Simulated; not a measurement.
# GaN: interstitial Cu

Aim: put interstitial Cu into a supercell of GaN (P6_3mc host), relax it, and see where its spin, its levels and any extra charge sit.

The COD entry's cell or inner coordinates are ideal or old and differ from later refinements, so a difference from it is no clean test against experiment.

Program: an electronic-structure code. Level of theory: DFT PBE, scalar-relativistic, plane waves, PAW. These are calculated values, not measurements.

## (1) Starting point

The structure is hexagonal, space group P6_3mc (No. 186). The conventional cell has a = 3.180 Å, b = 3.180 Å, c = 5.166 Å, α = 90.00°, β = 90.00°, γ = 120.00°. Ga (site symmetry 3m) has 4 N at 1.94 to 1.95 Å in its first shell of neighbours. N (site symmetry 3m) is surrounded by 4 Ga at 1.94 to 1.95 Å.

Coordinates:

```xyz
48
Lattice="-4.7700 2.7540 5.1660 4.7700 -2.7540 5.1660 4.7700 8.2619 -5.1660" Properties=species:S:1:pos:R:3 pbc="T T T"
Ga   -3.1800    1.8360    5.1660
Ga    1.5900   -0.9180    5.1660
Ga    0.0000    1.8360    0.0000
Ga    0.0000    1.8360    5.1660
Ga    3.1800    1.8360    5.1660
Ga    3.1800    1.8360    0.0000
Ga    1.5900    4.5899    5.1660
Ga    1.5900    4.5899    0.0000
Ga    4.7700    4.5899    0.0000
Ga    0.0000    7.3439    0.0000
Ga    3.1800    7.3439    0.0000
Ga    7.9500    4.5899    0.0000
Ga   -1.5900    0.9180    2.5830
Ga   -1.5900    0.9180    7.7490
Ga    1.5900    0.9180    7.7490
Ga    1.5900    0.9180    2.5830
Ga    4.7700    0.9180    2.5830
Ga    0.0000    3.6719    2.5830
Ga    3.1800    3.6719    2.5830
Ga   -1.5900    6.4259    2.5830
Ga    1.5900    6.4259    2.5830
Ga    6.3600    3.6720    2.5830
Ga    4.7700    6.4259   -2.5830
Ga    4.7700    6.4259    2.5830
N     1.5900   -0.9180    1.9373
N     1.5900   -0.9180    7.1033
N     0.0000    1.8360    1.9372
N     0.0000    1.8360    7.1032
N    -1.5900    4.5899    1.9373
N     3.1800    1.8360    1.9373
N     6.3600    1.8360    1.9373
N     1.5900    4.5899    1.9373
N     4.7700    4.5899    1.9372
N     0.0000    7.3439    1.9372
N     3.1800    7.3439    1.9373
N     3.1800    7.3439   -3.2287
N    -1.5900    0.9180    4.5202
N     3.1800   -1.8360    4.5202
N    -3.1800    3.6720    4.5202
N     1.5900    0.9180    4.5202
N     4.7700    0.9180    4.5203
N     0.0000    3.6719    4.5203
N     3.1800    3.6719    4.5203
N     3.1800    3.6719   -0.6457
N     1.5900    6.4259    4.5202
N     1.5900    6.4259   -0.6458
N     4.7700    6.4259   -0.6457
N     4.7700    6.4259    4.5203
```

The runs take a perfect supercell of 48 atoms; the defect goes to fractional position (0.250, 0.250, 0.333).

## (2) The perfect supercell

The input, input.yaml:

```yaml
crystal:
  lattice:
    - [-4.77, 2.753961, 5.166]
    - [4.77, -2.753961, 5.166]
    - [4.77, 8.261882, -5.166]
  atoms:
    - { symbol: Ga, position: [0.833333, 0.166667, 0.0] }
    - { symbol: Ga, position: [0.333333, 0.666667, 0.0] }
    - { symbol: Ga, position: [0.166666, 0.0, 0.166667] }
    - { symbol: Ga, position: [0.666666, 0.5, 0.166667] }
    - { symbol: Ga, position: [0.5, 0.833334, 0.333333] }
    - { symbol: Ga, position: [0.0, 0.333334, 0.333333] }
    - { symbol: Ga, position: [0.833333, 0.666667, 0.5] }
    - { symbol: Ga, position: [0.333333, 0.166667, 0.5] }
    - { symbol: Ga, position: [0.166666, 0.5, 0.666667] }
    - { symbol: Ga, position: [0.666666, 0.0, 0.666667] }
    - { symbol: Ga, position: [0.5, 0.333334, 0.833333] }
    - { symbol: Ga, position: [0.0, 0.833334, 0.833333] }
    - { symbol: Ga, position: [0.416667, 0.083333, 0.0] }
    - { symbol: Ga, position: [0.916667, 0.583333, 0.0] }
    - { symbol: Ga, position: [0.75, 0.916666, 0.166667] }
    - { symbol: Ga, position: [0.25, 0.416666, 0.166667] }
    - { symbol: Ga, position: [0.083334, 0.75, 0.333333] }
    - { symbol: Ga, position: [0.583334, 0.25, 0.333333] }
    - { symbol: Ga, position: [0.416667, 0.583333, 0.5] }
    - { symbol: Ga, position: [0.916667, 0.083333, 0.5] }
    - { symbol: Ga, position: [0.75, 0.416666, 0.666667] }
    - { symbol: Ga, position: [0.25, 0.916666, 0.666667] }
    - { symbol: Ga, position: [0.083334, 0.25, 0.833333] }
    - { symbol: Ga, position: [0.583334, 0.75, 0.833333] }
    - { symbol: "N", position: [0.020833, 0.354167, 0.0] }
    - { symbol: "N", position: [0.520833, 0.854167, 0.0] }
    - { symbol: "N", position: [0.354166, 0.1875, 0.166667] }
    - { symbol: "N", position: [0.854166, 0.6875, 0.166667] }
    - { symbol: "N", position: [0.6875, 0.020834, 0.333333] }
    - { symbol: "N", position: [0.1875, 0.520834, 0.333333] }
    - { symbol: "N", position: [0.020833, 0.854167, 0.5] }
    - { symbol: "N", position: [0.520833, 0.354167, 0.5] }
    - { symbol: "N", position: [0.354166, 0.6875, 0.666667] }
    - { symbol: "N", position: [0.854166, 0.1875, 0.666667] }
    - { symbol: "N", position: [0.6875, 0.520834, 0.833333] }
    - { symbol: "N", position: [0.1875, 0.020834, 0.833333] }
    - { symbol: "N", position: [0.604167, 0.270833, 0.0] }
    - { symbol: "N", position: [0.104167, 0.770833, 0.0] }
    - { symbol: "N", position: [0.9375, 0.104166, 0.166667] }
    - { symbol: "N", position: [0.4375, 0.604166, 0.166667] }
    - { symbol: "N", position: [0.270834, 0.9375, 0.333333] }
    - { symbol: "N", position: [0.770834, 0.4375, 0.333333] }
    - { symbol: "N", position: [0.604167, 0.770833, 0.5] }
    - { symbol: "N", position: [0.104167, 0.270833, 0.5] }
    - { symbol: "N", position: [0.9375, 0.604166, 0.666667] }
    - { symbol: "N", position: [0.4375, 0.104166, 0.666667] }
    - { symbol: "N", position: [0.270834, 0.4375, 0.833333] }
    - { symbol: "N", position: [0.770834, 0.9375, 0.833333] }
basis:
  ecutwfc: 420
  fft_grid_basis: typed
kpoints:
  mp_grid: { grid: [2, 2, 2] }
hamiltonian:
  xc: pbe
  pseudopotentials: { kind: paw }
scf:
  occupations: { method: gaussian, width: 0.05 }
output:
  forces: true
  stress: false
  eigenvalues: true
  bader: false
  write_density: true
  volumetric_format: npy
```

Launch:

```console
$ dft run input.yaml --threads 8 --pin off --max-ram 16384MiB --backend cpu --events-out ev --progress --plain --runs-dir out
```

What it wrote, cut to the lines that bear on the results:

```text
Warning: the atoms were moved onto the symmetric positions of the space group found under crystal.symmetry.tolerance 1.0e-5 (fractional; no operation is sought that the atoms, as they stand in a round, miss by more than twice it, and no atom is moved by as much as it), and the run uses [...]
Warning: RAYON_NUM_THREADS=8 ignored (pool sized by the plan → 8); use --threads N
[...]
Pseudopotentials: kind: paw
Pseudopotential: Ga, paw, valence charge 13, recommended cutoff 420 eV (normal), Ga.paw
Pseudopotential: N, paw, valence charge 5, recommended cutoff 420 eV (normal), N.paw
Functional definition: PBE
[...]
Crystal: 48 atoms, lattice volume = 542.901 Å³
Basis set: ecut = 420 eV, 10589 PW (Γ), exchange–correlation on 108×108×150 points (8 copies of the dense FFT grid, shifted against one another)
[...]
SCF iter   1: F=—  HF=-100029.517957 eV  |F-HF|=—  |Δ(HF+E_count)|=         —  Δρ=8.18e-4  dr2=1.87e-3  ethr=1.77e-3  ⟨swp⟩=5.8  Hψ=4628  notcnv=0  defer=34
[...]
SCF iter   6: F=-100029.524318 eV  HF=-100029.524318 eV  |F-HF|=4.65e-8  |Δ(HF+E_count)|=   2.52e-6  Δρ=3.86e-6  dr2=5.75e-8  ethr=2.31e-11  ⟨swp⟩=7.4  Hψ=5428  notcnv=0
[...]
SCF converged after 6 iterations
Free energy (F): -100029.524318 eV
[...]
E sigma→0 (E₀):  -100029.524318 eV
Fermi energy:    10.835394 eV
[...]
--- Forces (eV/Å), atoms counted from 1 ---
  atom   1  Ga     0.00134697    -0.00077767    -0.13712263
  atom   2  Ga     0.00134697    -0.00077767    -0.13712263
  atom   3  Ga     0.00134697    -0.00077767    -0.13712263
  atom   4  Ga     0.00134697    -0.00077767    -0.13712263
  atom   5  Ga     0.00134697    -0.00077767    -0.13712263
  atom   6  Ga     0.00134697    -0.00077767    -0.13712263
  atom   7  Ga     0.00134697    -0.00077767    -0.13712263
  atom   8  Ga     0.00134697    -0.00077767    -0.13712263
[...]
--- Band table (eV; the first three rows and the last of 5) ---
[...]
```

It took 6.8 s on 8 threads of Arm Neoverse V1, shared host; peak memory 3.4 GiB.

## (3) Relaxing the defect cell

Atoms within 3.2 Å of the site are nudged at random by about 0.03 Å, and the nearest get small starting moments, so that symmetry and spin can break.

The input, input.yaml:

```yaml
crystal:
  lattice:
    - [-4.77, 2.753961, 5.166]
    - [4.77, -2.753961, 5.166]
    - [4.77, 8.261882, -5.166]
  atoms:
    - { symbol: Ga, position: [0.833333, 0.166667, 0.0] }
    - { symbol: Ga, position: [0.333333, 0.666667, 0.0] }
    - { symbol: Ga, position: [0.1651884239, 0.0010120726, 0.1680601243], spin: 0.5 }
    - { symbol: Ga, position: [0.666666, 0.5, 0.166667] }
    - { symbol: Ga, position: [0.5, 0.833334, 0.333333] }
    - { symbol: Ga, position: [0.0013461684, 0.3327483169, 0.3403923961], spin: 0.5 }
    - { symbol: Ga, position: [0.833333, 0.666667, 0.5] }
    - { symbol: Ga, position: [0.3325542027, 0.1634298444, 0.4978814498], spin: 0.5 }
    - { symbol: Ga, position: [0.166666, 0.5, 0.666667] }
    - { symbol: Ga, position: [0.666666, 0.0, 0.666667] }
    - { symbol: Ga, position: [0.5, 0.333334, 0.833333] }
    - { symbol: Ga, position: [0.0, 0.833334, 0.833333] }
    - { symbol: Ga, position: [0.416667, 0.083333, 0.0] }
    - { symbol: Ga, position: [0.916667, 0.583333, 0.0] }
    - { symbol: Ga, position: [0.75, 0.916666, 0.166667] }
    - { symbol: Ga, position: [0.2571201174, 0.417555388, 0.1663591983] }
    - { symbol: Ga, position: [0.083334, 0.75, 0.333333] }
    - { symbol: Ga, position: [0.5845732551, 0.246614844, 0.3344111447] }
    - { symbol: Ga, position: [0.4152231938, 0.5856039995, 0.4987602922] }
    - { symbol: Ga, position: [0.916667, 0.083333, 0.5] }
    - { symbol: Ga, position: [0.75, 0.416666, 0.666667] }
    - { symbol: Ga, position: [0.25, 0.916666, 0.666667] }
    - { symbol: Ga, position: [0.083334, 0.25, 0.833333] }
    - { symbol: Ga, position: [0.583334, 0.75, 0.833333] }
    - { symbol: "N", position: [0.020833, 0.354167, 0.0] }
    - { symbol: "N", position: [0.520833, 0.854167, 0.0] }
    - { symbol: "N", position: [0.3585083518, 0.18884654, 0.1692505808], spin: 0.5 }
    - { symbol: "N", position: [0.854166, 0.6875, 0.166667] }
    - { symbol: "N", position: [0.6875, 0.020834, 0.333333] }
    - { symbol: "N", position: [0.1860919889, 0.5206818227, 0.3379504326], spin: 0.5 }
    - { symbol: "N", position: [0.020833, 0.854167, 0.5] }
    - { symbol: "N", position: [0.5262062626, 0.3451316622, 0.4976298327] }
    - { symbol: "N", position: [0.354166, 0.6875, 0.666667] }
    - { symbol: "N", position: [0.854166, 0.1875, 0.666667] }
    - { symbol: "N", position: [0.6875, 0.520834, 0.833333] }
    - { symbol: "N", position: [0.1875, 0.020834, 0.833333] }
    - { symbol: "N", position: [0.604167, 0.270833, 0.0] }
    - { symbol: "N", position: [0.104167, 0.770833, 0.0] }
    - { symbol: "N", position: [0.9366659491, 0.1054684061, 0.1671394431] }
    - { symbol: "N", position: [0.4375, 0.604166, 0.166667] }
    - { symbol: "N", position: [0.2812556192, 0.9425489464, 0.3418666682] }
    - { symbol: "N", position: [0.770834, 0.4375, 0.333333] }
    - { symbol: "N", position: [0.604167, 0.770833, 0.5] }
    - { symbol: "N", position: [0.1029497718, 0.26735859, 0.4983943619] }
    - { symbol: "N", position: [0.9375, 0.604166, 0.666667] }
    - { symbol: "N", position: [0.4375, 0.104166, 0.666667] }
    - { symbol: "N", position: [0.270834, 0.4375, 0.833333] }
    - { symbol: "N", position: [0.770834, 0.9375, 0.833333] }
    - { symbol: Cu, position: [0.2504167105, 0.2497256823, 0.3366629261], spin: 0.5 }
magnetization:
  spin_polarized: true
basis:
  ecutwfc: 420
  fft_grid_basis: typed
kpoints:
  mp_grid: { grid: [2, 2, 2] }
hamiltonian:
  xc: pbe
  pseudopotentials: { kind: paw }
scf:
  occupations: { method: gaussian, width: 0.05 }
output:
  forces: true
  stress: false
  eigenvalues: false
  bader: false
  write_density: false
  volumetric_format: npy
  populations: true
relax:
  adjacent_minimum: "off"
  max_steps: 30
  f_tol: 0.05
```

Launch:

```console
$ dft run input.yaml --threads 8 --pin off --max-ram 16384MiB --backend cpu --events-out ev --progress --plain --runs-dir out
```

What it wrote:

```text
settings of this run that can trade accuracy for cost: output.eigenvalues: false. Do not mix this run's numbers with those of runs without the same settings; the input reference describes each key
Warning: RAYON_NUM_THREADS=8 ignored (pool sized by the plan → 8); use --threads N
Engine: dft, aarch64-unknown-linux-gnu
[... 3 set-up lines as earlier in the session ...]
Pseudopotential: Cu, paw, valence charge 19, recommended cutoff 420 eV (normal), Cu.paw
[... 1 set-up line as earlier in the session ...]
  parameter kappa = 0.804
  parameter beta = 0.06672455060314922
  exchange = pbe_x(kappa = kappa, mu = beta*pi^2/3)
  correlation = pbe_c(beta = beta)
Crystal: 49 atoms, lattice volume = 542.901 Å³
Basis set: ecut = 420 eV, 10589 PW (Γ), exchange–correlation on 108×108×150 points (8 copies of the dense FFT grid, shifted against one another)
Bands: 276, of which v1, the nominal top of the filled ones, is band 226 counted from 1 (225 counted from 0)
Symmetry: 1 space group operations
Space group: P1 (ITA 1), of the structure as read, at distance tolerance 8.2e-5 Å
Magnetic group: BNS 1.1 (UNI 1), of the structure as read, at distance tolerance 8.2e-5 Å
k-points: 8
Non-local potential: Ga, projectors of the file, l = 0: 2, l = 1: 2, l = 2: 3, l = 3: 1
Non-local potential: N, projectors of the file, l = 0: 2, l = 1: 2, l = 2: 1
Non-local potential: Cu, projectors of the file, l = 0: 3, l = 1: 2, l = 2: 3, l = 3: 1
PAW form: soft (Blöchl's): semilocal exchange-correlation on the pseudo side does not see the compensation charge
PAW one-centre angular grid: Ga, 590 points (default); XC on 64 Gauss nodes
PAW one-centre angular grid: N, 110 points (default); XC on 64 Gauss nodes
PAW one-centre angular grid: Cu, 590 points (default); XC on 64 Gauss nodes
Initial density: superposition of atomic densities (chi_scale 0.1, normalization cell, long waves kept (reshape's long-wave potential 0.21 eV rms))
Starting moments: Σ|m| = 3 μB on 6 of 49 sites
Initial wavefunctions: pseudopotential atomic-orbital guess
Functional: x = pbe(κ = 0.804, μ = 0.2195149727645171), c = pbe(β = 0.06672455060314922)
SCF iter   1: F=—  HF=-106662.262212 eV  |F-HF|=—  |Δ(HF+E_count)|=         —  Δρ=5.98e-2 (↑5.31e-2 ↓5.98e-2)  dr2=5.99e1  dr2_m=2.24e0  M=0.072 μB ∫|m|=0.372 μB  β_m=0.30  ethr=3.10e-3  ⟨swp⟩=6.0  Hψ=14952  notcnv=0  defer=40
preconditioner: auto → Resta (q_TF=auto, 2.645 Å⁻¹)  ε∞=5.0  [insulator: Δε(μ)=0.075 eV  Ē_g=16.831 eV  σ=0.050 eV  W_gap=0.71  n_scr=172 (ndim 8)  ℏωp=33.5 eV  f_vac=0.000  D(μ)=3.20/eV (n_scr^D=10)  ε∞_Penn≈5.0]
spin=Collinear: Resta preconditioning applied to the charge; magnetization (m = ρ↑ − ρ↓) channel mixes plain (no charge-response kernel on spin).
SCF iter   2: F=—  HF=-106650.387077 eV  |F-HF|=—  |Δ(HF+E_count)|=    1.19e1  Δρ=3.58e-2 (↑3.12e-2 ↓3.58e-2)  dr2=1.85e1  dr2_m=1.13e0  M=0.043 μB ∫|m|=0.294 μB  β_m=0.30  ethr=3.10e-3  ⟨swp⟩=2.0  Hψ=6218  notcnv=0  defer=714
SCF iter   3: F=—  HF=-106646.187985 eV  |F-HF|=—  |Δ(HF+E_count)|=    4.20e0  Δρ=1.78e-2 (↑1.69e-2 ↓1.78e-2)  dr2=2.23e0  dr2_m=5.66e-1  M=0.168 μB ∫|m|=0.287 μB  β_m=0.30  ethr=3.10e-3  ⟨swp⟩=3.1  Hψ=7293  notcnv=0  defer=714
SCF iter   4: F=—  HF=-106645.909479 eV  |F-HF|=—  |Δ(HF+E_count)|=   2.79e-1  Δρ=8.39e-3 (↑8.31e-3 ↓8.39e-3)  dr2=1.79e-1  dr2_m=2.91e-1  M=0.144 μB ∫|m|=0.234 μB  β_m=0.30  ethr=4.94e-4  ⟨swp⟩=2.3  Hψ=5202  notcnv=0  defer=706
SCF iter   5: F=—  HF=-106645.958226 eV  |F-HF|=—  |Δ(HF+E_count)|=   4.87e-2  Δρ=6.08e-3 (↑6.08e-3 ↓5.66e-3)  dr2=5.24e-2  dr2_m=1.50e-1  M=0.124 μB ∫|m|=0.195 μB  β_m=0.30  ethr=3.96e-5  ⟨swp⟩=2.1  Hψ=4878  notcnv=0  defer=706
SCF iter   6: F=—  HF=-106646.001533 eV  |F-HF|=—  |Δ(HF+E_count)|=   4.33e-2  Δρ=4.11e-3 (↑4.11e-3 ↓4.00e-3)  dr2=8.64e-3  dr2_m=7.79e-2  M=0.109 μB ∫|m|=0.166 μB  β_m=0.30  ethr=1.16e-5  ⟨swp⟩=2.4  Hψ=7446  notcnv=0  defer=706
[... 117 lines left out ...]
    - { symbol: Ga, position: [0.9144036137714628, 0.07978289753085066, 0.5030889057791287] }
    - { symbol: Ga, position: [0.7559117535722162, 0.41766784031467374, 0.6719295116043089] }
    - { symbol: Ga, position: [0.24685425989677592, 0.9141804999828098, 0.6684360658485233] }
    - { symbol: Ga, position: [0.08290834727504204, 0.247233747563037, 0.8327284603334275] }
    - { symbol: Ga, position: [0.5839418441221375, 0.7482798458312141, 0.8348272978534205] }
    - { symbol: N, position: [0.016658022512668208, 0.35164340067227884, -0.003181839159123512] }
    - { symbol: N, position: [0.5191383641037066, 0.8522087440229846, -0.0013705277651368114] }
    - { symbol: N, position: [0.35800929171865914, 0.18401407537243877, 0.1604086347466202] }
    - { symbol: N, position: [0.8531872406174617, 0.6858251119350391, 0.16602871192983104] }
    - { symbol: N, position: [0.6901273669544499, 0.01485657538626392, 0.3337803124985432] }
    - { symbol: N, position: [0.1872361740879832, 0.5290985812254355, 0.3337381208152359] }
    - { symbol: N, position: [0.020905020286189152, 0.8535560099558712, 0.5015245115323341] }
    - { symbol: N, position: [0.5314045050646603, 0.3573745090977025, 0.5071561266484497] }
    - { symbol: N, position: [0.3536083742700872, 0.6886016335229542, 0.6707194391334781] }
    - { symbol: N, position: [0.8543178234463267, 0.1873159011848244, 0.6689083188616585] }
    - { symbol: N, position: [0.686447757631236, 0.5200463787589443, 0.8338561061957519] }
    - { symbol: N, position: [0.18634216867207187, 0.01994414174399517, 0.8336900538342442] }
    - { symbol: N, position: [0.6052301747667866, 0.27098527873002404, -0.0003542231389698641] }
    - { symbol: N, position: [0.10126515922936735, 0.764314179511888, -0.003188494763534222] }
    - { symbol: N, position: [0.9302684075451533, 0.0997040694179247, 0.16416419837135007] }
    - { symbol: N, position: [0.4399135510860129, 0.607753339415842, 0.16560907873677227] }
    - { symbol: N, position: [0.26961311565150925, 0.935398710261516, 0.333785088020375] }
    - { symbol: N, position: [0.7708289849801574, 0.44169923090823526, 0.33376354873198033] }
    - { symbol: N, position: [0.6080544770566123, 0.7758887990428252, 0.5019517440542637] }
    - { symbol: N, position: [0.09987621766423097, 0.2693172070948848, 0.5033407711346213] }
    - { symbol: N, position: [0.9393634416520589, 0.6050958694217546, 0.6678965817245728] }
    - { symbol: N, position: [0.43823161868033766, 0.10128279974638885, 0.6707555151180937] }
    - { symbol: N, position: [0.2708631941744393, 0.43593022215028326, 0.8338676841204302] }
    - { symbol: N, position: [0.7707626510548612, 0.9358147031674721, 0.8336649731762668] }
    - { symbol: Cu, position: [0.296698548159496, 0.29279441198507483, 0.33375973233651457] }
--- Löwdin populations: 49 sites ---
  site symbol       q [e]    m [muB]
     0     Ga     12.2290    -0.0000
     1     Ga     12.2267    -0.0000
     2     Ga     12.3182    -0.0000
     3     Ga     12.2205    -0.0000
     4     Ga     12.2226    -0.0000
     5     Ga     12.3263    -0.0000
     6     Ga     12.2204    -0.0000
     7     Ga     12.3182    -0.0000
     8     Ga     12.2290    -0.0000
     9     Ga     12.2267    -0.0000
    10     Ga     12.2267    -0.0000
    11     Ga     12.2266    -0.0000
    12     Ga     12.2312    -0.0000
    13     Ga     12.2268    -0.0000
    14     Ga     12.2321    -0.0000
    15     Ga     12.2955     0.0000
    16     Ga     12.2385    -0.0000
    17     Ga     12.3047     0.0000
    18     Ga     12.2956     0.0000
    19     Ga     12.2321    -0.0000
    20     Ga     12.2312    -0.0000
    21     Ga     12.2268    -0.0000
    22     Ga     12.2270     0.0000
    23     Ga     12.2270     0.0000
    24      N      5.7408    -0.0000
    25      N      5.7441    -0.0000
    26      N      5.7766    -0.0001
    27      N      5.7436    -0.0000
    28      N      5.7407    -0.0000
    29      N      5.7756    -0.0000
    30      N      5.7436    -0.0000
    31      N      5.7766    -0.0001
    32      N      5.7408    -0.0000
    33      N      5.7441    -0.0000
    34      N      5.7432    -0.0000
    35      N      5.7432    -0.0000
    36      N      5.7440    -0.0000
    37      N      5.7369     0.0000
    38      N      5.7381    -0.0001
    39      N      5.7426    -0.0000
    40      N      5.7385    -0.0000
    41      N      5.7359    -0.0000
    42      N      5.7426    -0.0000
    43      N      5.7381    -0.0001
    44      N      5.7440    -0.0000
    45      N      5.7369     0.0000
    46      N      5.7428    -0.0000
    47      N      5.7428    -0.0000
    48     Cu     18.1616    -0.0001
  spilling = 0.002179 (of n_electrons = 451.000000)
settings of this run that can trade accuracy for cost: output.eigenvalues: false. Do not mix this run's numbers with those of runs without the same settings; the input reference describes each key
```

Wall time 3.6 min (8 threads of Arm Neoverse V1, shared host); peak memory 5.9 GiB.

| step | energy from step 1 (eV) | largest force component (eV/Å) |
| --- | --- | --- |
| 1 | 0.000 | 6.533 |
| 2 | -1.917 | 2.233 |
| 3 | -2.435 | 0.758 |
| 4 | -2.546 | 0.083 |
| 5 | -2.548 | 0.039 |

(Continued in part 2 of 4.)
